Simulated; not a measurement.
# MoH+ (triplet): wave-function methods side by side at distance Mo1–H2 = 3.583 Å, def2-SVP, part 2 of 3

Gaussian basis; def2-SVP, core rule «outside noble gas», up to 4 orbitals frozen. Earlier steps stand in the parts before.

## (6) CCSDT(Q) on ROHF

Input file in.yaml:

```yaml
crystal:
  periodic: [false, false, false]
  atoms:
    - {symbol: Mo, position_ang: [0.000000, 0.000000, 0.000000]}
    - {symbol: H, position_ang: [0.000000, 0.000000, 3.583000]}
basis:
  gaussian: {orbitals: def2-SVP}
total_charge: 1
magnetization: {spin_polarized: false, initial_magnetization: 2}
correlation: {method: ccsdt_q, electrons: outside_noble_gas}
```

Command:

```
$ dft run in.yaml --threads 1 --pin off --events-out ev --progress --plain --max-ram 2393MiB
```

The log of the run:

```text
Functional definition: HF
  name "HF"
  cite "Fock, Z. Phys. 61, 126 (1930) doi:10.1007/BF01340294"
  parent pbe
  exchange = exact_x
  correlation = 0
589 factors; integrals over basis functions are off by at most 2.5e-7 eV
mean field evaluation 1: about -1830.7747 eV, gradient 3.2e1 eV
mean field evaluation 2: about -1830.7769 eV, gradient 3.2e1 eV
mean field evaluation 4: about -1837.0342 eV, gradient 9.9e0 eV
mean field evaluation 8: about -1840.1886 eV, gradient 3.2e0 eV
mean field evaluation 16: about -1840.6177 eV, gradient 3.6e-2 eV
mean field evaluation 32: about -1840.6172 eV, gradient 8.8e-1 eV
mean field evaluation 64: about -1840.8358 eV, gradient 1.9e-1 eV
mean field evaluation 96: about -1839.7667 eV, gradient 1.9e-1 eV
mean field evaluation 128: about -1838.3136 eV, gradient 6.5e-1 eV
mean field evaluation 160: about -1838.3525 eV, gradient 3.0e-6 eV
mean field evaluation 192: about -1840.6179 eV, gradient 2.1e-1 eV
mean field evaluation 224: about -1840.6187 eV, gradient 1.2e-6 eV
mean field evaluation 256: about -1840.6871 eV, gradient 7.5e-1 eV
mean field evaluation 288: about -1840.6187 eV, gradient 2.1e-1 eV
mean field evaluation 320: about -1840.8491 eV, gradient 1.5e-1 eV
mean field evaluation 352: about -1840.6173 eV, gradient 6.1e-1 eV
mean field evaluation 384: about -1840.8369 eV, gradient 4.6e-5 eV
mean field evaluation 416: about -1840.8442 eV, gradient 1.6e0 eV
mean field evaluation 448: about -1840.8496 eV, gradient 9.6e-4 eV
mean field evaluation 480: about -1840.7984 eV, gradient 6.0e-1 eV
mean field evaluation 512: about -1840.6487 eV, gradient 2.2e0 eV
mean field evaluation 544: about -1840.8495 eV, gradient 1.8e-1 eV
mean field evaluation 576: about -1840.2303 eV, gradient 3.7e0 eV
mean field evaluation 608: about -1840.5818 eV, gradient 2.5e0 eV
mean field evaluation 640: about -1840.8087 eV, gradient 2.2e-1 eV
mean field evaluation 672: about -1840.8493 eV, gradient 1.5e-2 eV
mean field evaluation 704: about -1840.6272 eV, gradient 1.7e0 eV
mean field evaluation 736: about -1840.8329 eV, gradient 3.9e-3 eV
mean field evaluation 768: about -1840.8369 eV, gradient 3.5e-2 eV
mean field evaluation 800: about -1840.5717 eV, gradient 9.4e-1 eV
mean field evaluation 832: about -1840.6244 eV, gradient 4.4e-2 eV
mean field evaluation 864: about -1840.8191 eV, gradient 1.0e-2 eV
mean field evaluation 896: about -1840.2967 eV, gradient 5.5e0 eV
mean field evaluation 928: about -1840.8197 eV, gradient 1.1e-1 eV
mean field evaluation 960: about -1840.8425 eV, gradient 1.4e-1 eV
mean field evaluation 992: about -1840.6755 eV, gradient 1.5e0 eV
mean field evaluation 1024: about -1839.9636 eV, gradient 9.0e0 eV
mean field evaluation 1056: about -1840.8331 eV, gradient 5.4e-3 eV
mean field evaluation 1088: about -1835.5829 eV, gradient 2.6e-1 eV
mean field evaluation 1120: about -1840.3859 eV, gradient 2.6e0 eV
mean field evaluation 1152: about -1840.8187 eV, gradient 2.4e-1 eV
mean field evaluation 1184: about -1840.2603 eV, gradient 6.4e0 eV
mean field evaluation 1216: about -1840.6278 eV, gradient 1.2e0 eV
mean field evaluation 1248: about -1840.8349 eV, gradient 1.4e-1 eV
mean field evaluation 1280: about -1840.6426 eV, gradient 1.8e0 eV
mean field evaluation 1312: about -1839.2408 eV, gradient 2.8e0 eV
mean field evaluation 1344: about -1835.0183 eV, gradient 4.3e0 eV
mean field evaluation 1376: about -1840.4145 eV, gradient 1.9e0 eV
mean field evaluation 1408: about -1840.6170 eV, gradient 7.2e-4 eV
mean field evaluation 1440: about -1840.6177 eV, gradient 2.0e-1 eV
mean field evaluation 1472: about -1839.5963 eV, gradient 3.8e0 eV
mean field evaluation 1504: about -1840.6185 eV, gradient 1.1e-1 eV
mean field evaluation 1536: about -1840.5727 eV, gradient 1.4e0 eV
mean field evaluation 1568: about -1840.8206 eV, gradient 6.9e-4 eV
mean field evaluation 1600: about -1840.6238 eV, gradient 3.9e-2 eV
mean field evaluation 1632: about -1840.8197 eV, gradient 1.2e-1 eV
mean field evaluation 1664: about -1833.2027 eV, gradient 2.0e1 eV
mean field evaluation 1696: about -1840.5424 eV, gradient 1.8e0 eV
mean field evaluation 1728: about -1838.4505 eV, gradient 2.9e-3 eV
mean field evaluation 1760: about -1837.3476 eV, gradient 9.4e0 eV
mean field evaluation 1792: about -1840.6238 eV, gradient 1.6e-3 eV
mean field evaluation 1824: about -1840.5835 eV, gradient 5.6e-1 eV
mean field evaluation 1856: about -1840.6187 eV, gradient 3.7e-3 eV
mean field evaluation 1888: about -1840.6170 eV, gradient 2.9e-2 eV
mean field evaluation 1920: about -1839.7401 eV, gradient 2.5e-3 eV
mean field evaluation 1952: about -1840.8180 eV, gradient 7.0e-1 eV
mean field evaluation 1984: about -1840.6422 eV, gradient 1.9e0 eV
mean field evaluation 2016: about -1840.8083 eV, gradient 1.5e-1 eV
mean field evaluation 2048: about -1835.6144 eV, gradient 1.0e1 eV
mean field evaluation 2080: about -1838.6882 eV, gradient 8.6e0 eV
mean field evaluation 2112: about -1840.8086 eV, gradient 8.4e-4 eV
mean field evaluation 2144: about -1838.9919 eV, gradient 7.5e-2 eV
mean field evaluation 2176: about -1840.6195 eV, gradient 3.8e-1 eV
mean field evaluation 2208: about -1838.5057 eV, gradient 1.1e-2 eV
mean field evaluation 2240: about -1840.8176 eV, gradient 2.6e-1 eV
mean field evaluation 2272: about -1838.9693 eV, gradient 5.5e-2 eV
mean field evaluation 2304: about -1839.7500 eV, gradient 6.5e-1 eV
mean field evaluation 2336: about -1840.8128 eV, gradient 1.7e-3 eV
mean field evaluation 2368: about -1840.8069 eV, gradient 1.4e-1 eV
mean field evaluation 2400: about -1838.9689 eV, gradient 1.3e-2 eV
mean field evaluation 2432: about -1840.6168 eV, gradient 1.3e-1 eV
mean field evaluation 2464: about -1838.4240 eV, gradient 1.1e-3 eV
mean field evaluation 2496: about -1838.3739 eV, gradient 2.4e-3 eV
mean field evaluation 2528: about -1838.3273 eV, gradient 5.2e-1 eV
mean field evaluation 2560: about -1837.8059 eV, gradient 1.7e0 eV
mean field evaluation 2592: about -1838.1717 eV, gradient 3.1e-1 eV
mean field evaluation 2624: about -1837.3183 eV, gradient 9.1e-2 eV
mean field evaluation 2656: about -1840.6135 eV, gradient 2.1e-1 eV
mean field evaluation 2688: about -1840.6187 eV, gradient 7.0e-4 eV
mean field evaluation 2720: about -1833.3867 eV, gradient 1.3e1 eV
mean field evaluation 2752: about -1840.6275 eV, gradient 5.0e-3 eV
mean field evaluation 2784: about -1840.6118 eV, gradient 1.1e0 eV
mean field evaluation 2816: about -1840.5555 eV, gradient 1.3e0 eV
mean field evaluation 2848: about -1840.6177 eV, gradient 2.4e-3 eV
mean field evaluation 2880: about -1840.8191 eV, gradient 2.3e-1 eV
mean field evaluation 2912: about -1839.7487 eV, gradient 5.1e-4 eV
mean field evaluation 2944: about -1840.6177 eV, gradient 9.7e-4 eV
mean field evaluation 2976: about -1839.0036 eV, gradient 3.8e-4 eV
mean field evaluation 3008: about -1838.6616 eV, gradient 3.6e0 eV
mean field evaluation 3040: about -1836.2062 eV, gradient 9.1e0 eV
mean field evaluation 3072: about -1835.0288 eV, gradient 1.3e1 eV
mean field evaluation 3104: about -1838.9887 eV, gradient 2.9e-1 eV
mean field evaluation 3136: about -1840.7926 eV, gradient 5.8e-1 eV
mean field evaluation 3168: about -1835.1796 eV, gradient 1.0e1 eV
mean field evaluation 3200: about -1838.9635 eV, gradient 3.5e-1 eV
mean field evaluation 3232: about -1840.8117 eV, gradient 5.0e-1 eV
mean field evaluation 3264: about -1839.7487 eV, gradient 3.1e-3 eV
mean field evaluation 3296: about -1836.7192 eV, gradient 2.3e0 eV
mean field evaluation 3328: about -1838.3120 eV, gradient 2.3e0 eV
mean field evaluation 3360: about -1840.7517 eV, gradient 8.7e-1 eV
mean field evaluation 3392: about -1840.5606 eV, gradient 9.2e-1 eV
mean field evaluation 3424: about -1840.6168 eV, gradient 2.3e-2 eV
mean field evaluation 3456: about -1840.6233 eV, gradient 1.3e-1 eV
mean field evaluation 3488: about -1840.8116 eV, gradient 1.3e-1 eV
mean field evaluation 3520: about -1840.6107 eV, gradient 4.3e-1 eV
mean field evaluation 3552: about -1840.8206 eV, gradient 8.4e-4 eV
mean field evaluation 3584: about -1840.8206 eV, gradient 5.0e-3 eV
mean field evaluation 3616: about -1840.7175 eV, gradient 1.3e0 eV
mean field evaluation 3648: about -1840.8086 eV, gradient 2.3e-2 eV
mean field evaluation 3680: about -1840.0683 eV, gradient 2.2e0 eV
mean field evaluation 3712: about -1840.3471 eV, gradient 1.7e0 eV
mean field evaluation 3744: about -1838.0114 eV, gradient 1.7e0 eV
mean field evaluation 3776: about -1840.5685 eV, gradient 7.7e-1 eV
mean field evaluation 3808: about -1839.4147 eV, gradient 2.4e0 eV
mean field evaluation 3840: about -1840.8128 eV, gradient 2.0e-2 eV
mean field evaluation 3872: about -1837.8516 eV, gradient 9.8e0 eV
mean field evaluation 3904: about -1840.8197 eV, gradient 2.9e-1 eV
mean field evaluation 3936: about -1840.1562 eV, gradient 2.6e0 eV
mean field evaluation 3968: about -1840.6121 eV, gradient 4.0e-1 eV
mean field evaluation 4000: about -1840.6238 eV, gradient 1.1e-2 eV
mean field evaluation 4032: about -1838.0600 eV, gradient 7.6e-4 eV
mean field evaluation 4064: about -1840.3623 eV, gradient 1.7e0 eV
mean field evaluation 4096: about -1838.9678 eV, gradient 1.5e-1 eV
mean field evaluation 4128: about -1838.9690 eV, gradient 2.8e-2 eV
mean field evaluation 4160: about -1838.9751 eV, gradient 1.9e-2 eV
mean field evaluation 4192: about -1840.8206 eV, gradient 3.8e-4 eV
mean field evaluation 4224: about -1839.5498 eV, gradient 2.0e0 eV
mean field evaluation 4256: about -1840.6177 eV, gradient 2.2e-2 eV
mean field evaluation 4288: about -1840.6275 eV, gradient 5.1e-2 eV
mean field evaluation 4320: about -1838.9443 eV, gradient 8.9e-1 eV
mean field evaluation 4352: about -1840.6187 eV, gradient 1.4e-3 eV
mean field evaluation 4384: about -1838.2721 eV, gradient 3.0e-2 eV
mean field evaluation 4416: about -1838.4240 eV, gradient 1.5e-4 eV
mean field evaluation 4448: about -1838.5057 eV, gradient 1.6e-2 eV
mean field evaluation 4480: about -1838.9688 eV, gradient 2.4e-2 eV
mean field evaluation 4512: about -1839.8064 eV, gradient 1.8e0 eV
mean field evaluation 4544: about -1838.1446 eV, gradient 1.6e0 eV
mean field evaluation 4576: about -1838.1886 eV, gradient 1.7e0 eV
mean field evaluation 4608: about -1840.6187 eV, gradient 6.0e-4 eV
mean field evaluation 4640: about -1840.6169 eV, gradient 7.3e-3 eV
mean field evaluation 4672: about -1840.6275 eV, gradient 9.4e-3 eV
mean field evaluation 4704: about -1840.6170 eV, gradient 9.8e-4 eV
mean field evaluation 4736: about -1840.6177 eV, gradient 3.3e-3 eV
mean field evaluation 4768: about -1840.6169 eV, gradient 5.1e-2 eV
mean field evaluation 4800: about -1840.7771 eV, gradient 6.7e-1 eV
mean field evaluation 4832: about -1839.4610 eV, gradient 3.2e0 eV
mean field evaluation 4864: about -1836.6610 eV, gradient 1.3e1 eV
mean field evaluation 4896: about -1838.9551 eV, gradient 3.3e-1 eV
mean field evaluation 4928: about -1838.9700 eV, gradient 1.1e-1 eV
mean field evaluation 4960: about -1838.1043 eV, gradient 1.0e0 eV
mean field evaluation 4992: about -1839.7487 eV, gradient 1.9e-4 eV
mean field evaluation 5024: about -1838.0850 eV, gradient 8.0e-4 eV
mean field -1840.84955713 eV, -67.6499734520 hartree, gradient 1.3e-6 eV, S^2 2.000000; 60 other end points of the search recorded, 0 dependent functions left out
[... 26 lines left out ...]
determinant -1840.84955713 eV, -67.6499734520 hartree, with singles and doubles -1842.63922581 eV, -67.7157425628 hartree
determinant -1840.83690837 eV, -67.6495086184 hartree, with singles and doubles -1842.63041668 eV, -67.7154188333 hartree
determinant -1840.83224760 eV, -67.6493373383 hartree, with singles and doubles -1842.62317177 eV, -67.7151525878 hartree
determinant -1840.82064086 eV, -67.6489107985 hartree, with singles and doubles -1842.63944335 eV, -67.7157505572 hartree
determinant -1840.82008064 eV, -67.6488902110 hartree, with singles and doubles -1842.63720863 eV, -67.7156684328 hartree
determinant -1840.81280956 eV, -67.6486230035 hartree, with singles and doubles -1842.63324933 eV, -67.7155229311 hartree
determinant -1840.80857648 eV, -67.6484674409 hartree, with singles and doubles -1842.62595866 eV, -67.7152550042 hartree
determinant -1840.62753312 eV, -67.6418142201 hartree, with singles and doubles -1842.52715765 eV, -67.7116241339 hartree
determinant -1840.62752288 eV, -67.6418138436 hartree, with singles and doubles -1842.57782802 eV, -67.7134862357 hartree
determinant -1840.62380619 eV, -67.6416772578 hartree, with singles and doubles -1842.57402808 eV, -67.7133465905 hartree
determinant -1840.61865191 eV, -67.6414878415 hartree, with singles and doubles -1842.51897347 eV, -67.7113233709 hartree
determinant -1840.61774852 eV, -67.6414546425 hartree, with singles and doubles -1842.51543234 eV, -67.7111932367 hartree
determinant -1840.61698712 eV, -67.6414266616 hartree, with singles and doubles -1842.56753160 eV, -67.7131078491 hartree
determinant -1840.61686118 eV, -67.6414220336 hartree, with singles and doubles -1842.52159943 eV, -67.7114198730 hartree
determinant -1839.75168309 eV, -67.6096273250 hartree, with singles and doubles -1841.49939203 eV, -67.6738544439 hartree
determinant -1839.74874917 eV, -67.6095195055 hartree, with singles and doubles -1841.49820535 eV, -67.6738108342 hartree
determinant -1839.74006688 eV, -67.6092004372 hartree, with singles and doubles -1841.49665878 eV, -67.6737539988 hartree
determinant -1839.00360186 eV, -67.5821358470 hartree, with singles and doubles -1841.43684323 eV, -67.6715558179 hartree
determinant -1838.99228165 eV, -67.5817198368 hartree, with singles and doubles -1841.68089338 eV, -67.6805244955 hartree
determinant -1838.98909930 eV, -67.5816028875 hartree, with singles and doubles -1841.67729501 eV, -67.6803922580 hartree
determinant -1838.97516477 eV, -67.5810908032 hartree, with singles and doubles -1841.55067553 eV, -67.6757390778 hartree
determinant -1838.50623845 eV, -67.5638580787 hartree, with singles and doubles -1842.50221614 eV, -67.7107075504 hartree
determinant -1838.50608017 eV, -67.5638522621 hartree, with singles and doubles -1842.51075323 eV, -67.7110212824 hartree
determinant -1838.50574696 eV, -67.5638400167 hartree, with singles and doubles -1842.52747485 eV, -67.7116357909 hartree
determinant -1838.45051481 eV, -67.5618102726 hartree, with singles and doubles -1840.99881292 eV, -67.6554585009 hartree
determinant -1838.42398245 eV, -67.5608352265 hartree, with singles and doubles -1842.11481817 eV, -67.6964709374 hartree
determinant -1838.37391244 eV, -67.5589951875 hartree, with singles and doubles -1842.03616875 eV, -67.6935806244 hartree
determinant -1838.35250235 eV, -67.5582083812 hartree, with singles and doubles -1842.03557589 eV, -67.6935588375 hartree
determinant -1838.34667605 eV, -67.5579942687 hartree, with singles and doubles -1842.02533013 eV, -67.6931823126 hartree
determinant -1838.27222499 eV, -67.5552582428 hartree, with singles and doubles -1841.99018604 eV, -67.6918907912 hartree
determinant -1838.22290803 eV, -67.5534458780 hartree, with singles and doubles -1841.90439687 eV, -67.6887380974 hartree
determinant -1838.08496950 eV, -67.5483767304 hartree, with singles and doubles -1840.76785613 eV, -67.6469709955 hartree
determinant -1838.06003504 eV, -67.5474604057 hartree, with singles and doubles -1840.74461743 eV, -67.6461169891 hartree
determinant -1840.84955713 eV, -67.6499734520 hartree, with no singles and doubles
determinant -1840.83690837 eV, -67.6495086184 hartree, with no singles and doubles
determinant -1840.83224760 eV, -67.6493373383 hartree, with singles and doubles -1842.64166365 eV, -67.7158321519 hartree
determinant -1840.82064086 eV, -67.6489107985 hartree, with no singles and doubles
determinant -1840.82008064 eV, -67.6488902110 hartree, with no singles and doubles
determinant -1840.81280956 eV, -67.6486230035 hartree, with no singles and doubles
determinant -1840.80857648 eV, -67.6484674409 hartree, with no singles and doubles
determinant -1840.62753312 eV, -67.6418142201 hartree, with no singles and doubles
determinant -1840.62752288 eV, -67.6418138436 hartree, with no singles and doubles
determinant -1840.62380619 eV, -67.6416772578 hartree, with singles and doubles -1842.59084869 eV, -67.7139647364 hartree
determinant -1840.61865191 eV, -67.6414878415 hartree, with singles and doubles -1842.53663855 eV, -67.7119725505 hartree
determinant -1840.61774852 eV, -67.6414546425 hartree, with no singles and doubles
determinant -1840.61698712 eV, -67.6414266616 hartree, with singles and doubles -1842.58436062 eV, -67.7137263043 hartree
determinant -1840.61686118 eV, -67.6414220336 hartree, with singles and doubles -1842.53653771 eV, -67.7119688448 hartree
determinant -1838.50623845 eV, -67.5638580787 hartree, with singles and doubles -1843.90543318 eV, -67.7622748254 hartree
determinant -1838.50608017 eV, -67.5638522621 hartree, with singles and doubles -1843.90565435 eV, -67.7622829530 hartree
determinant -1838.50574696 eV, -67.5638400167 hartree, with singles and doubles -1843.90601041 eV, -67.7622960380 hartree
determinant -1838.42398245 eV, -67.5608352265 hartree, with no singles and doubles
[... 1 line left out ...]
unrestricted determinant -1843.28875024 eV, -67.7396121453 hartree, S^2 4.0025
4 core orbitals not correlated: weight in the atoms' cores, before any rotation towards them, 1.000 or more for the frozen orbitals, at most 0.000 for the correlated occupied ones
[... 1 line left out ...]
second order -2.52878194 eV of doubles, -0.02401389 eV of singles
[... 299 lines left out ...]
the amplitudes didn't converge, or were refused; trying again from the screening CCSD amplitudes
[... 299 lines left out ...]
Error: not converged in 300 cycles: update norm 2.328e-4, energy change 7.274e-6 eV, smallest ratio of the change in the update to the step in singles and doubles: 5.2e-3
```

Run time: 3.6 min. Hardware: 1 thread of Arm Neoverse V1, shared host.

The run did not converge; it gives no energy for the table.

(Continued in part 3 of 3.)
